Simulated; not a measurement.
**GaAs+ (doublet): trial inputs and their diagnosis at distance Ga1–As2 = 4.195 Å**

3 inputs are run for GaAs+ (doublet) as typed; the log has to tell whether the result can be used and what must change.

Method: the settings change from run to run; program: unnamed code, Gaussian basis.

25 further runs of the same task are left out: 2 for a known fault of the program, 20 that didn't finish, 3 set aside as unsound or not needed. Runs told in other sessions of the task aren't counted.

## 1. What is computed

The geometry derives from a PBE0/def2-TZVP stationary point (not a proven minimum). One bond is set to the value named and the two fragments are kept rigid. No spin-orbit coupling is included. The filled d shell of Ga, As may be among the frozen orbitals whatever the setting's name suggests.

2 atoms, charge 1, spin multiplicity 2.

Atoms are counted from 1 here; the program's logs count them from 0.

No contacts short enough for the rule that draws bonds.

## 2. Attempt 1

in.yaml

```yaml
crystal:
  periodic: [false, false, false]
  atoms:
    - {symbol: Ga, position_ang: [0.000000, 0.000000, 0.000000]}
    - {symbol: As, position_ang: [0.000000, 0.000000, 4.195000]}
basis:
  gaussian: {orbitals: cc-pVDZ, fitting: {mean_field: def2-universal-jkfit}}
total_charge: 1
magnetization: {spin_polarized: false, initial_magnetization: 1}
correlation: {method: mp2, frozen_orbitals: {Ga: 20}}
output: {forces: true}
```

Command:

```sh
dft run in.yaml --threads 1 --pin off --events-out ev --progress --plain --max-ram 2393MiB
```

What it wrote:

```text
Functional definition: HF
  name "HF"
  cite "Fock, Z. Phys. 61, 126 (1930) doi:10.1007/BF01340294"
  parent pbe
  exchange = exact_x
  correlation = 0
Error: "frozen_orbitals" has no count for As
```

Wall time 0.03 s (1 thread of Arm Neoverse V2, shared host).

Diagnosis: The run was refused. The frozen-orbital counts are incomplete or too large. To mend it, leave frozen_orbitals out, or give each element a count that its core has.

## 3. Attempt 2

in.yaml

```yaml
crystal:
  periodic: [false, false, false]
  atoms:
    - {symbol: Ga, position_ang: [0.000000, 0.000000, 0.000000]}
    - {symbol: As, position_ang: [0.000000, 0.000000, 4.195000]}
basis:
  gaussian: {orbitals: 6-31G}
total_charge: 1
magnetization: {spin_polarized: false, initial_magnetization: 1}
hamiltonian: {xc: pbe}
correlation: {active_space: {window: {electrons: 3, orbitals: 3}}}
```

Same command.

What it wrote:

```text
Error: invalid value for `correlation.active_space`: it starts from restricted Hartree–Fock orbitals; set hamiltonian.xc: hf without magnetization.spin_polarized
```

Run time: 0.03 s. Hardware: 1 thread of Arm Neoverse V2, shared host.

Diagnosis: The run was refused. An active space is asked on a functional's orbitals. Fix: start from Hartree-Fock.

## 4. Attempt 3

in.yaml

```yaml
crystal:
  periodic: [false, false, false]
  atoms:
    - {symbol: Ga, position_ang: [0.000000, 0.000000, 0.000000]}
    - {symbol: As, position_ang: [0.000000, 0.000000, 4.195000]}
basis:
  gaussian: {orbitals: cc-pVDZ}
total_charge: 1
magnetization: {spin_polarized: false, initial_magnetization: 1}
correlation: {method: fic_mrcisd_q, electrons: outside_noble_gas, active_space: {window: {electrons: 3, orbitals: 3}, states: [{multiplicity: 2, irrep: Sigma, weights: [1]}]}}
```

Same command.

What it wrote:

```text
Functional definition: HF
  name "HF"
  cite "Fock, Z. Phys. 61, 126 (1930) doi:10.1007/BF01340294"
  parent pbe
  exchange = exact_x
  correlation = 0
1019 factors; integrals over basis functions are off by at most 1.2e-7 eV
mean field evaluation 1: about -113119.7181 eV, gradient 7.4e0 eV
mean field evaluation 2: about -113119.7213 eV, gradient 7.3e0 eV
mean field evaluation 4: about -113119.9958 eV, gradient 5.0e-1 eV
mean field evaluation 8: about -113119.9987 eV, gradient 1.3e-1 eV
mean field evaluation 16: about -113116.8283 eV, gradient 1.3e1 eV
mean field evaluation 32: about -113119.5867 eV, gradient 2.2e0 eV
mean field evaluation 64: about -113119.8187 eV, gradient 6.3e-1 eV
mean field evaluation 96: about -113118.4150 eV, gradient 7.2e0 eV
mean field evaluation 128: about -113119.3044 eV, gradient 2.6e0 eV
mean field evaluation 160: about -113119.6213 eV, gradient 3.6e-1 eV
mean field -113119.99909030 eV, -4157.0832910794 hartree, gradient 9.6e-6 eV, S^2 0.750000; 15 other end points of the search recorded, 0 dependent functions left out
reference -113119.99909030 eV, -4157.0832910794 hartree; 32, 31 occupied and 22, 23 virtual orbitals, 1019 factors
Error: the irrep Sigma is not accepted for these orbitals, which take A1, B1, B2, A2, or 1 to 4
```

Wall time 6 s (1 thread of Arm Neoverse V2, shared host).

**Diagnosis.** The run stopped with an error. The symmetry label isn't among those of the (sub)group in which the program labels its orbitals. Fix: name an irrep that the log lists.

## 5. Summary

```
attempt                  level                ended                                                                                            cause    time
      1    MP2 on ROHF/cc-pVDZ              refused                                            the frozen-orbital counts are incomplete or too large  0.03 s
      2      CASSCF(3,3)/6-31G              refused                                              an active space is asked on a functional's orbitals  0.03 s
      3  MRCISD+Q(3,3)/cc-pVDZ  stopped by an error  the symmetry label isn't among those of the (sub)group in which the program labels its orbitals     6 s
```

2 refused, 1 stopped by an error.
